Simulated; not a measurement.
# C₂H₆F₃NSi: single points with varied inputs

How do the results and run time of C₂H₆F₃NSi respond when the settings are drawn wide?

The runs use an electronic-structure code, Gaussian basis; the settings change from run to run.

### 1 The molecule

The structure was relaxed beforehand with PBE0-D4 in a triple-zeta def2 set.

SMILES `CN(C)[Si](F)(F)F`, 13 atoms, charge 0, spin multiplicity 1.

Atoms are counted from 1 here; the program's logs count them from 0.

Bond lengths: C1–N2 1.447 Å, C1–H8 1.091 Å, C1–H9 1.096 Å, C1–H10 1.097 Å, N2–C3 1.447 Å, N2–Si4 1.673 Å, C3–H11 1.096 Å, C3–H12 1.097 Å, C3–H13 1.091 Å, Si4–F5 1.577 Å, Si4–F6 1.581 Å, Si4–F7 1.577 Å. Angles: N2–C1–H8 110.8°, N2–C1–H9 110.3°, N2–C1–H10 111.6°, H8–C1–H9 107.8°, H8–C1–H10 108.3°, H9–C1–H10 108.0°, C1–N2–C3 114.2°, C1–N2–Si4 122.4°, C3–N2–Si4 122.4°, N2–C3–H11 110.3°, N2–C3–H12 111.6°, N2–C3–H13 110.8°, H11–C3–H12 108.0°, H11–C3–H13 107.8°, H12–C3–H13 108.3°, N2–Si4–F5 110.1°, N2–Si4–F6 115.8°, N2–Si4–F7 110.1° and more.

### 2 wB97X/6-31G*

Options: atoms shaken by 0.15 Å, a grid of angular degree 47, the search for lower states set to off.

in.yaml reads:

```yaml
crystal:
  periodic: [false, false, false]
  atoms:
    - {symbol: C, position_ang: [-0.658054, -0.537207, 0.913633]}
    - {symbol: N, position_ang: [-0.256228, -0.272318, 0.242157]}
    - {symbol: C, position_ang: [1.377666, -0.780170, 0.165749]}
    - {symbol: Si, position_ang: [-0.532904, 0.928398, -1.179257]}
    - {symbol: F, position_ang: [0.220674, 0.642719, -2.543803]}
    - {symbol: F, position_ang: [-0.070360, 2.427660, -0.928512]}
    - {symbol: F, position_ang: [-1.967261, 0.933366, -1.434670]}
    - {symbol: H, position_ang: [-1.883558, 0.098123, 0.887759]}
    - {symbol: H, position_ang: [-0.810266, -1.458320, 1.300600]}
    - {symbol: H, position_ang: [-0.472822, 0.266786, 2.098702]}
    - {symbol: H, position_ang: [1.242730, -1.850100, 0.396614]}
    - {symbol: H, position_ang: [1.725933, -0.083493, 0.732620]}
    - {symbol: H, position_ang: [1.911741, -0.757139, -0.623296]}
basis:
  gaussian: {orbitals: "6-31G*", final_grid: {core_spheres: 20, valence_spheres: 16, degree: 47}}
hamiltonian: {xc: {name: wB97X}}
scf: {lower_state_search: off}
output: {forces: true}
```

Run with:

```
> dft run in.yaml --threads 4 --pin off --events-out ev --progress --plain --max-ram 11315MiB
```

Output, shortened:

```text
Functional definition: wB97X
  name "wB97X"
  cite "Chai & Head-Gordon, J. Chem. Phys. 128, 084106 (2008) doi:10.1063/1.2834918"
  cite "Becke, J. Chem. Phys. 107, 8554 (1997) doi:10.1063/1.475007"
[...]
  # The coefficients of nought are those of the uniform gas.
[...]
      + exact_x_lr(omega)
[...]
      + integral(e_c_pw_opposite_spin*poly(b97_u_opposite, 1, cos1, cos2, cos3, cos4))
[...]
1154 factors; integrals over basis functions are off by at most 7.6e-4 eV
289 factors; integrals over basis functions are off by at most 5.1e-6 eV
[...]
mean field -19662.66679730 eV, -722.5896769664 hartree, gradient 7.6e-6 eV, S^2 0.000000; 0 other end points of the search recorded, 0 dependent functions left out
[...]
reference -19662.66676716 eV, -722.5896758591 hartree; 33, 33 occupied and 88, 88 virtual orbitals, 1154 factors
Total energy: -19662.66676716 eV, -722.5896758591 hartree
Atom 0 at    -0.658054    -0.537207     0.913633 Å, force   -77.184115   -40.251385   122.073277 eV/Å
Atom 1 at    -0.256228    -0.272318     0.242157 Å, force    77.289288    48.755009  -128.750783 eV/Å
Atom 2 at     1.377666    -0.780170     0.165749 Å, force    -6.966605    -4.325679     1.638875 eV/Å
Atom 3 at    -0.532904     0.928398    -1.179257 Å, force     7.085852    -0.619592     1.922143 eV/Å
Atom 4 at     0.220674     0.642719    -2.543803 Å, force     0.294150    -0.866589     0.234057 eV/Å
Atom 5 at    -0.070360     2.427660    -0.928512 Å, force     0.078458    -0.179516     0.773237 eV/Å
Atom 6 at    -1.967261     0.933366    -1.434670 Å, force    -6.997348    -0.279790    -0.782893 eV/Å
Atom 7 at    -1.883558     0.098123     0.887759 Å, force     1.336496    -2.164767     1.056892 eV/Å
Atom 8 at    -0.810266    -1.458320     1.300600 Å, force    -1.002742    -4.081002     2.162925 eV/Å
Atom 9 at    -0.472822     0.266786     2.098702 Å, force     0.140250    -0.845905     0.551214 eV/Å
Atom 10 at     1.242730    -1.850100     0.396614 Å, force     0.366010     0.665200     1.008723 eV/Å
Atom 11 at     1.725933    -0.083493     0.732620 Å, force     2.469492     3.662410     5.171164 eV/Å
Atom 12 at     1.911741    -0.757139    -0.623296 Å, force     3.090813     0.531608    -7.058832 eV/Å
Dipole moment:     0.287581    -0.354377    -0.541017 e Å
Checks for a lower state left out: stability, starts, cluster_reference, orbital_swaps, neighbouring_geometries, increment
```

It took 3.4 s on 4 threads of Arm Neoverse V1, shared host.

Largest force 157.884 eV/Å, dipole 3.40 D.

### 3 PBE/x2c-TZVPPall

Options: D3(BJ) dispersion.

in.yaml reads:

```yaml
crystal:
  periodic: [false, false, false]
  atoms:
    - {symbol: C, position_ang: [-0.859056, -0.369624, 1.153662]}
    - {symbol: N, position_ang: [-0.009345, -0.119130, 0.009396]}
    - {symbol: C, position_ang: [1.331220, -0.648757, 0.137711]}
    - {symbol: Si, position_ang: [-0.443819, 0.933418, -1.216013]}
    - {symbol: F, position_ang: [0.326830, 0.569546, -2.542492]}
    - {symbol: F, position_ang: [-0.129736, 2.460807, -0.954970]}
    - {symbol: F, position_ang: [-1.999132, 0.863959, -1.465113]}
    - {symbol: H, position_ang: [-1.863705, 0.018929, 0.982014]}
    - {symbol: H, position_ang: [-0.943909, -1.447150, 1.335448]}
    - {symbol: H, position_ang: [-0.460884, 0.097132, 2.063253]}
    - {symbol: H, position_ang: [1.298084, -1.732885, 0.295448]}
    - {symbol: H, position_ang: [1.864534, -0.199288, 0.984655]}
    - {symbol: H, position_ang: [1.909419, -0.461858, -0.768100]}
basis:
  gaussian: {orbitals: x2c-TZVPPall}
hamiltonian: {xc: {name: PBE}, dispersion: d3bj}
output: {forces: true}
```

Same command.

Output, shortened:

```text
Functional definition: PBE
  name "PBE"
  cite "Perdew, Burke & Ernzerhof, Phys. Rev. Lett. 77, 3865 (1996) doi:10.1103/PhysRevLett.77.3865"
  parent pbe
[...]
1639 factors; their error is unknown
[...]
mean field -19710.60265985 eV, -724.3512874231 hartree, gradient 5.1e-5 eV, S^2 0.000000; 0 other end points of the search recorded, 0 dependent functions left out
[...]
reference -19710.60270306 eV, -724.3512890111 hartree; 33, 33 occupied and 279, 279 virtual orbitals, 1639 factors
Total energy: -19710.88444886 eV, -724.3616429783 hartree
Relativity: scalar
Atom 0 at    -0.859056    -0.369624     1.153662 Å, force    -0.063556     0.003858     0.054905 eV/Å
Atom 1 at    -0.009345    -0.119130     0.009396 Å, force    -0.001058    -0.112254     0.028407 eV/Å
Atom 2 at     1.331220    -0.648757     0.137711 Å, force     0.081826    -0.014664    -0.012491 eV/Å
Atom 3 at    -0.443819     0.933418    -1.216013 Å, force     0.077519    -0.169255     0.213549 eV/Å
Atom 4 at     0.326830     0.569546    -2.542492 Å, force     0.356008    -0.178155    -0.592472 eV/Å
Atom 5 at    -0.129736     2.460807    -0.954970 Å, force     0.148571     0.690168     0.132169 eV/Å
Atom 6 at    -1.999132     0.863959    -1.465113 Å, force    -0.705267    -0.043830    -0.100842 eV/Å
Atom 7 at    -1.863705     0.018929     0.982014 Å, force    -0.196024     0.074961    -0.028940 eV/Å
Atom 8 at    -0.943909    -1.447150     1.335448 Å, force    -0.020914    -0.228034     0.050758 eV/Å
Atom 9 at    -0.460884     0.097132     2.063253 Å, force     0.075790     0.089848     0.206626 eV/Å
Atom 10 at     1.298084    -1.732885     0.295448 Å, force     0.004108    -0.231191     0.039138 eV/Å
Atom 11 at     1.864534    -0.199288     0.984655 Å, force     0.126921     0.083345     0.182907 eV/Å
Atom 12 at     1.909419    -0.461858    -0.768100 Å, force     0.116075     0.035204    -0.173714 eV/Å
Dipole moment:     0.157989    -0.332721     0.431860 e Å
```

Run time: 4.7 s. Hardware: 4 threads of Arm Neoverse V1, shared host.

Largest force 0.718 eV/Å, dipole 2.73 D.

### 4 revPBE/def2-mTZVP

This run has multiplicity 3, atoms shaken by 0.03 Å, D4 dispersion, the search for lower states set to light.

in.yaml reads:

```yaml
crystal:
  periodic: [false, false, false]
  atoms:
    - {symbol: C, position_ang: [-0.820329, -0.416081, 1.160778]}
    - {symbol: N, position_ang: [0.024087, -0.097555, 0.002732]}
    - {symbol: C, position_ang: [1.329270, -0.673002, 0.159161]}
    - {symbol: Si, position_ang: [-0.497668, 0.962971, -1.245552]}
    - {symbol: F, position_ang: [0.309184, 0.584482, -2.593230]}
    - {symbol: F, position_ang: [-0.129872, 2.445183, -0.954784]}
    - {symbol: F, position_ang: [-1.988605, 0.850483, -1.492367]}
    - {symbol: H, position_ang: [-1.929306, -0.006439, 0.955286]}
    - {symbol: H, position_ang: [-1.016483, -1.389057, 1.316110]}
    - {symbol: H, position_ang: [-0.476551, 0.102618, 2.087502]}
    - {symbol: H, position_ang: [1.264570, -1.759987, 0.345300]}
    - {symbol: H, position_ang: [1.881625, -0.177512, 0.977028]}
    - {symbol: H, position_ang: [1.917615, -0.499373, -0.801214]}
basis:
  gaussian: {orbitals: def2-mTZVP}
magnetization: {spin_polarized: true, initial_magnetization: 2}
hamiltonian: {xc: {name: revPBE}, dispersion: d4}
scf: {lower_state_search: light}
output: {forces: true}
```

Same command.

Output, shortened:

```text
Functional definition: revPBE
  name "revPBE"
  cite "Zhang & Yang, Phys. Rev. Lett. 80, 890 (1998) doi:10.1103/PhysRevLett.80.890"
  cite "Perdew, Burke & Ernzerhof, Phys. Rev. Lett. 77, 3865 (1996) doi:10.1103/PhysRevLett.77.3865"
[...]
1413 factors; their error is unknown
[...]
mean field -19688.11808551 eV, -723.5249945568 hartree, gradient 3.5e-5 eV, S^2 2.003114; 4 other end points of the search recorded, 0 dependent functions left out
[...]
reference -19688.11814238 eV, -723.5249966467 hartree; 34, 32 occupied and 120, 122 virtual orbitals, 1413 factors
Total energy: -19689.07309792 eV, -723.5600906153 hartree
Atom 0 at    -0.820329    -0.416081     1.160778 Å, force    -2.611818     4.621332    -0.454556 eV/Å
Atom 1 at     0.024087    -0.097555     0.002732 Å, force     0.649712    -2.789350     3.981015 eV/Å
[...]
Atom 3 at    -0.497668     0.962971    -1.245552 Å, force     2.142027     0.830104    -2.375377 eV/Å
Atom 4 at     0.309184     0.584482    -2.593230 Å, force     0.197806    -0.372203    -0.361407 eV/Å
Atom 5 at    -0.129872     2.445183    -0.954784 Å, force     0.722959     2.531885     0.690369 eV/Å
Atom 6 at    -1.988605     0.850483    -1.492367 Å, force    -4.264449    -0.526410    -0.857738 eV/Å
Atom 7 at    -1.929306    -0.006439     0.955286 Å, force     1.687366     0.003397    -0.053856 eV/Å
Atom 8 at    -1.016483    -1.389057     1.316110 Å, force     0.150740    -4.010309     0.588028 eV/Å
Atom 9 at    -0.476551     0.102618     2.087502 Å, force     0.304332    -0.255959    -0.396019 eV/Å
Atom 10 at     1.264570    -1.759987     0.345300 Å, force    -0.178322     0.096488     0.289367 eV/Å
Atom 11 at     1.881625    -0.177512     0.977028 Å, force    -0.180099     0.011351     0.300392 eV/Å
Atom 12 at     1.917615    -0.499373    -0.801214 Å, force    -0.421363     0.029526     0.524829 eV/Å
Dipole moment:     0.233973    -0.541344     0.612623 e Å
```

Run time: 6 s. Hardware: 4 threads of Arm Neoverse V1, shared host.

Largest force 5.328 eV/Å, dipole 4.08 D, ⟨S²⟩ 2.003.

### 5 B3LYP/STO-3G

This run has multiplicity 3, finite nuclei.

in.yaml reads:

```yaml
crystal:
  periodic: [false, false, false]
  atoms:
    - {symbol: C, position_ang: [-0.859056, -0.369624, 1.153662]}
    - {symbol: N, position_ang: [-0.009345, -0.119130, 0.009396]}
    - {symbol: C, position_ang: [1.331220, -0.648757, 0.137711]}
    - {symbol: Si, position_ang: [-0.443819, 0.933418, -1.216013]}
    - {symbol: F, position_ang: [0.326830, 0.569546, -2.542492]}
    - {symbol: F, position_ang: [-0.129736, 2.460807, -0.954970]}
    - {symbol: F, position_ang: [-1.999132, 0.863959, -1.465113]}
    - {symbol: H, position_ang: [-1.863705, 0.018929, 0.982014]}
    - {symbol: H, position_ang: [-0.943909, -1.447150, 1.335448]}
    - {symbol: H, position_ang: [-0.460884, 0.097132, 2.063253]}
    - {symbol: H, position_ang: [1.298084, -1.732885, 0.295448]}
    - {symbol: H, position_ang: [1.864534, -0.199288, 0.984655]}
    - {symbol: H, position_ang: [1.909419, -0.461858, -0.768100]}
basis:
  gaussian: {orbitals: STO-3G, nuclear_model: gaussian}
magnetization: {spin_polarized: true, initial_magnetization: 2}
hamiltonian: {xc: {name: B3LYP}}
output: {forces: true}
```

The command is unchanged.

Output, shortened:

```text
Functional definition: B3LYP
  name "B3LYP"
  cite "Stephens, Devlin, Chabalowski & Frisch, J. Phys. Chem. 98, 11623 (1994) doi:10.1021/j100096a001"
  cite "Becke, Phys. Rev. A 38, 3098 (1988) doi:10.1103/PhysRevA.38.3098"
  cite "Lee, Yang & Parr, Phys. Rev. B 37, 785 (1988) doi:10.1103/PhysRevB.37.785"
  cite "Vosko, Wilk & Nusair, Can. J. Phys. 58, 1200 (1980) doi:10.1139/p80-159"
[...]
611 factors; integrals over basis functions are off by at most 3.1e-5 eV
[...]
mean field -19427.52532593 eV, -713.9483872783 hartree, gradient 4.1e-5 eV, S^2 2.002852; 4 other end points of the search recorded, 0 dependent functions left out
[...]
reference -19427.52551930 eV, -713.9483943845 hartree; 34, 32 occupied and 11, 13 virtual orbitals, 611 factors
Total energy: -19427.52551930 eV, -713.9483943845 hartree
[...]
Atom 3 at    -0.443819     0.933418    -1.216013 Å, force    -1.604924     3.647870    -4.457621 eV/Å
Atom 4 at     0.326830     0.569546    -2.542492 Å, force     1.587120    -0.673233    -3.854062 eV/Å
Atom 5 at    -0.129736     2.460807    -0.954970 Å, force     0.736023     4.517905     0.353653 eV/Å
Atom 6 at    -1.999132     0.863959    -1.465113 Å, force    -4.032931     0.037579    -1.251933 eV/Å
Atom 7 at    -1.863705     0.018929     0.982014 Å, force    -0.306394     0.380075    -0.475589 eV/Å
Atom 8 at    -0.943909    -1.447150     1.335448 Å, force     0.037975    -0.325576     0.164452 eV/Å
Atom 9 at    -0.460884     0.097132     2.063253 Å, force     0.283990     0.115200     0.197465 eV/Å
Atom 10 at     1.298084    -1.732885     0.295448 Å, force     0.033178    -0.324914     0.166682 eV/Å
Atom 11 at     1.864534    -0.199288     0.984655 Å, force    -0.004590     0.151944     0.331227 eV/Å
Atom 12 at     1.909419    -0.461858    -0.768100 Å, force    -0.088267     0.352354    -0.577009 eV/Å
Dipole moment:     0.215422    -0.434148     0.583609 e Å
```

It took 2 s on 4 threads of Arm Neoverse V1, shared host.

Largest force 6.286 eV/Å, dipole 3.64 D, ⟨S²⟩ 2.003.

### 6 CAM-B3LYP/def2-TZVP

Set apart from the defaults: D3(BJ) with three-body dispersion.

in.yaml: that of step 5 with these lines changed.

```diff
@@ -17,5 +17,4 @@
 basis:
-  gaussian: {orbitals: STO-3G, nuclear_model: gaussian}
-magnetization: {spin_polarized: true, initial_magnetization: 2}
-hamiltonian: {xc: {name: B3LYP}}
+  gaussian: {orbitals: def2-TZVP}
+hamiltonian: {xc: {name: CAM-B3LYP}, dispersion: d3bjatm}
 output: {forces: true}
```

Same command.

Output, shortened:

```text
Functional definition: CAM-B3LYP
  name "CAM-B3LYP"
  cite "Yanai, Tew & Handy, Chem. Phys. Lett. 393, 51 (2004) doi:10.1016/j.cplett.2004.06.011"
  cite "Iikura, Tsuneda, Yanai & Hirao, J. Chem. Phys. 115, 3540 (2001) doi:10.1063/1.1383587"
  cite "Becke, Phys. Rev. A 38, 3098 (1988) doi:10.1103/PhysRevA.38.3098"
  cite "Lee, Yang & Parr, Phys. Rev. B 37, 785 (1988) doi:10.1103/PhysRevB.37.785"
  cite "Vosko, Wilk & Nusair, Can. J. Phys. 58, 1200 (1980) doi:10.1139/p80-159"
[...]
  # Exact exchange under (alpha + beta erf(omega r))/r, Becke's under what is left of 1/r.
[...]
1508 factors; their error is unknown
387 factors; integrals over basis functions are off by at most 1.1e-5 eV
[...]
mean field -19698.64514077 eV, -723.9118567021 hartree, gradient 4.8e-5 eV, S^2 0.000000; 0 other end points of the search recorded, 0 dependent functions left out
[...]
Atom 3 at    -0.443819     0.933418    -1.216013 Å, force     0.016658    -0.068685     0.054777 eV/Å
Atom 4 at     0.326830     0.569546    -2.542492 Å, force    -0.015344     0.014788     0.023292 eV/Å
Atom 5 at    -0.129736     2.460807    -0.954970 Å, force    -0.008119    -0.030898    -0.009249 eV/Å
Atom 6 at    -1.999132     0.863959    -1.465113 Å, force     0.030183     0.009029     0.002241 eV/Å
Atom 7 at    -1.863705     0.018929     0.982014 Å, force     0.065333    -0.027362     0.015086 eV/Å
Atom 8 at    -0.943909    -1.447150     1.335448 Å, force     0.005828     0.074327    -0.010588 eV/Å
Atom 9 at    -0.460884     0.097132     2.063253 Å, force    -0.021332    -0.030290    -0.062062 eV/Å
Atom 10 at     1.298084    -1.732885     0.295448 Å, force     0.003791     0.074620    -0.009644 eV/Å
Atom 11 at     1.864534    -0.199288     0.984655 Å, force    -0.039742    -0.027912    -0.053537 eV/Å
Atom 12 at     1.909419    -0.461858    -0.768100 Å, force    -0.035079    -0.014567     0.061644 eV/Å
Dipole moment:     0.168984    -0.350548     0.460443 e Å
```

Run time: 7 s. Hardware: 4 threads of Arm Neoverse V1, shared host; peak memory 0.95 GiB.

Largest force 0.228 eV/Å, dipole 2.90 D.

### 7 r2SCAN50/6-31G

Set apart from the defaults: charge +1, multiplicity 2, restricted open-shell orbitals, D4 dispersion.

in.yaml: that of step 6 with these lines changed.

```diff
@@ -17,4 +17,6 @@
 basis:
-  gaussian: {orbitals: def2-TZVP}
-hamiltonian: {xc: {name: CAM-B3LYP}, dispersion: d3bjatm}
+  gaussian: {orbitals: 6-31G}
+total_charge: 1
+magnetization: {spin_polarized: false, initial_magnetization: 1}
+hamiltonian: {xc: {name: r2SCAN50}, dispersion: d4}
 output: {forces: true}
```

The command is unchanged.

Output, shortened:

```text
Functional definition: r2SCAN50
  name "r2SCAN50"
  cite "Bursch, Neugebauer, Ehlert & Grimme, J. Chem. Phys. 156, 134105 (2022) doi:10.1063/5.0086040"
  cite "Furness, Kaplan, Ning, Perdew & Sun, J. Phys. Chem. Lett. 11, 8208 (2020) doi:10.1021/acs.jpclett.0c02405"
  cite "Furness, Kaplan, Ning, Perdew & Sun, J. Phys. Chem. Lett. 11, 9248 (2020) doi:10.1021/acs.jpclett.0c03077"
  parent r2scan
[...]
945 factors; integrals over basis functions are off by at most 1.8e-4 eV
[...]
mean field -19670.94225145 eV, -722.8937942973 hartree, gradient 7.4e-5 eV, S^2 0.750000; 0 other end points of the search recorded, 0 dependent functions left out
[...]
reference -19670.94225830 eV, -722.8937945489 hartree; 33, 32 occupied and 46, 47 virtual orbitals, 945 factors
Total energy: -19671.03012929 eV, -722.8970237484 hartree
[...]
Atom 3 at    -0.443819     0.933418    -1.216013 Å, force    -1.193679     2.625594    -3.293958 eV/Å
Atom 4 at     0.326830     0.569546    -2.542492 Å, force     1.386126    -1.121802    -1.479172 eV/Å
Atom 5 at    -0.129736     2.460807    -0.954970 Å, force     0.759098     1.811312     1.143536 eV/Å
Atom 6 at    -1.999132     0.863959    -1.465113 Å, force    -2.210795    -0.666841     0.187063 eV/Å
Atom 7 at    -1.863705     0.018929     0.982014 Å, force     0.250655    -0.088702     0.018115 eV/Å
Atom 8 at    -0.943909    -1.447150     1.335448 Å, force     0.238527     0.247199    -0.092749 eV/Å
Atom 9 at    -0.460884     0.097132     2.063253 Å, force     0.201186    -0.094783    -0.345604 eV/Å
Atom 10 at     1.298084    -1.732885     0.295448 Å, force    -0.167578     0.298944     0.095613 eV/Å
Atom 11 at     1.864534    -0.199288     0.984655 Å, force    -0.405599    -0.017424    -0.064175 eV/Å
Atom 12 at     1.909419    -0.461858    -0.768100 Å, force    -0.161211    -0.036072     0.209005 eV/Å
Dipole moment:     0.550757    -1.146606     1.501938 e Å
```

Wall time 5 s (4 threads of Arm Neoverse V1, shared host).

Largest force 5.539 eV/Å.

### 8 B97/STO-3G

This run has a grid of angular degree 47.

in.yaml: that of step 7 with these lines changed.

```diff
@@ -17,6 +17,4 @@
 basis:
-  gaussian: {orbitals: 6-31G}
-total_charge: 1
-magnetization: {spin_polarized: false, initial_magnetization: 1}
-hamiltonian: {xc: {name: r2SCAN50}, dispersion: d4}
+  gaussian: {orbitals: STO-3G, final_grid: {core_spheres: 20, valence_spheres: 16, degree: 47}}
+hamiltonian: {xc: {name: B97}}
 output: {forces: true}
```

Launched as before.

Output, shortened:

```text
Functional definition: B97
  name "B97"
  cite "Becke, J. Chem. Phys. 107, 8554 (1997) doi:10.1063/1.475007"
[...]
      + integral(e_c_pw_opposite_spin*poly(b97_u_opposite, cos0, cos1, cos2))
611 factors; integrals over basis functions are off by at most 3.1e-5 eV
[...]
mean field -19433.39093613 eV, -714.1639444771 hartree, gradient 1.0e-5 eV, S^2 0.000000; 0 other end points of the search recorded, 0 dependent functions left out
[...]
reference -19433.39095041 eV, -714.1639450021 hartree; 33, 33 occupied and 12, 12 virtual orbitals, 611 factors
Total energy: -19433.39095041 eV, -714.1639450021 hartree
Atom 0 at    -0.859056    -0.369624     1.153662 Å, force    -0.197853    -0.269363     0.537395 eV/Å
Atom 1 at    -0.009345    -0.119130     0.009396 Å, force    -0.113299    -0.124201    -0.209507 eV/Å
Atom 2 at     1.331220    -0.648757     0.137711 Å, force     0.472408    -0.354710     0.226513 eV/Å
Atom 3 at    -0.443819     0.933418    -1.216013 Å, force     0.060446     0.200311     0.075860 eV/Å
Atom 4 at     0.326830     0.569546    -2.542492 Å, force     1.118095    -0.640412    -1.756091 eV/Å
Atom 5 at    -0.129736     2.460807    -0.954970 Å, force     0.465300     1.858857     0.496601 eV/Å
Atom 6 at    -1.999132     0.863959    -1.465113 Å, force    -2.152412    -0.226461    -0.240996 eV/Å
Atom 7 at    -1.863705     0.018929     0.982014 Å, force    -0.557108     0.248647    -0.142799 eV/Å
Atom 8 at    -0.943909    -1.447150     1.335448 Å, force    -0.117379    -0.560792     0.281933 eV/Å
Atom 9 at    -0.460884     0.097132     2.063253 Å, force     0.099688     0.185394     0.643398 eV/Å
Atom 10 at     1.298084    -1.732885     0.295448 Å, force     0.169615    -0.597333     0.148674 eV/Å
Atom 11 at     1.864534    -0.199288     0.984655 Å, force     0.460787     0.139422     0.475827 eV/Å
Atom 12 at     1.909419    -0.461858    -0.768100 Å, force     0.291713     0.140640    -0.536808 eV/Å
Dipole moment:     0.071608    -0.112867     0.185280 e Å
```

It took 1.6 s on 4 threads of Arm Neoverse V1, shared host.

Largest force 2.178 eV/Å, dipole 1.10 D.

(Continued in part 2 of 2.)
